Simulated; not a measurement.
NaBeH3: convergence with k mesh

Crystal: NaBeH3.

```
CELL_PARAMETERS angstrom
3.34289 0.00000 0.00000
0.00000 3.34289 0.00000
0.00000 0.00000 3.34289
ATOMIC_POSITIONS crystal
Na 0.50000 0.50000 0.50000
Be 0.00000 0.00000 0.00000
H 0.00000 0.00000 0.50000
H 0.00000 0.50000 0.00000
H 0.50000 0.00000 0.00000
```

The cell comes from a database or a generator and needn't be the stable form of this composition.

| Property | Result |
| --- | --- |
| Program | unnamed code |
| Task | convergence study |
| Functional | PBEsol |
| Potentials or basis | built-in PAW |
| Cutoff | 420 eV (not typed: the program's choice for these potentials) |
| k mesh | 3 × 3 × 3 |
| Occupations | fermi-dirac, width 0.05 eV |
| Spin | no spin polarisation |

These are the settings of the first run; the series varies k mesh, with any setting tied to it.

Hardware: 2 threads of Arm Neoverse V1 (shared host).

**Question.** The values tried are 3 × 3 × 3, 4 × 4 × 4, 5 × 5 × 5, 6 × 6 × 6, 7 × 7 × 7, 9 × 9 × 9, 11 × 11 × 11, 13 × 13 × 13, loosest first. From which on does the energy stay within 1 meV/atom of the tightest run that finished?

**Answer.** From 6 × 6 × 6 on.

```csv
k mesh,"energy less the tightest run, at zero smearing (meV/atom)",pressure (GPa),gap on the mesh (eV),SCF cycles,CPU time (s),peak memory (GiB)
3 × 3 × 3,23.09,-0.09,1.820,6,0.57,0.24
4 × 4 × 4,5.95,-0.66,0.717,6,0.69,0.24
5 × 5 × 5,1.55,-0.84,1.382,6,0.69,0.24
6 × 6 × 6,0.50,-0.89,0.734,6,0.9,0.25
7 × 7 × 7,0.17,-0.91,1.126,6,0.92,0.25
9 × 9 × 9,0.02,-0.92,0.989,6,1.2,0.26
11 × 11 × 11,0.00,-0.92,0.912,6,1.6,0.28
13 × 13 × 13,0.00,-0.92,0.865,6,2.2,0.3
```

Against the tightest run, the pressure stays within 0.1 GPa from 5 × 5 × 5 on. Not settled before the last step: the gap on the mesh (to 0.01 eV). Meshes of other sizes hit other points, so gaps and Fermi surfaces needn't settle smoothly. The tightest run that finished is the yardstick and may itself not be fully converged.

Caveat, for the tightest run too: odd divisions of the mesh miss points on the zone boundary, where band edges often lie, so the gap on the mesh can be too wide; the PAW data sets come from PBE, with cores solved anew for the run's functional, which leaves a small shift of forces and pressure.
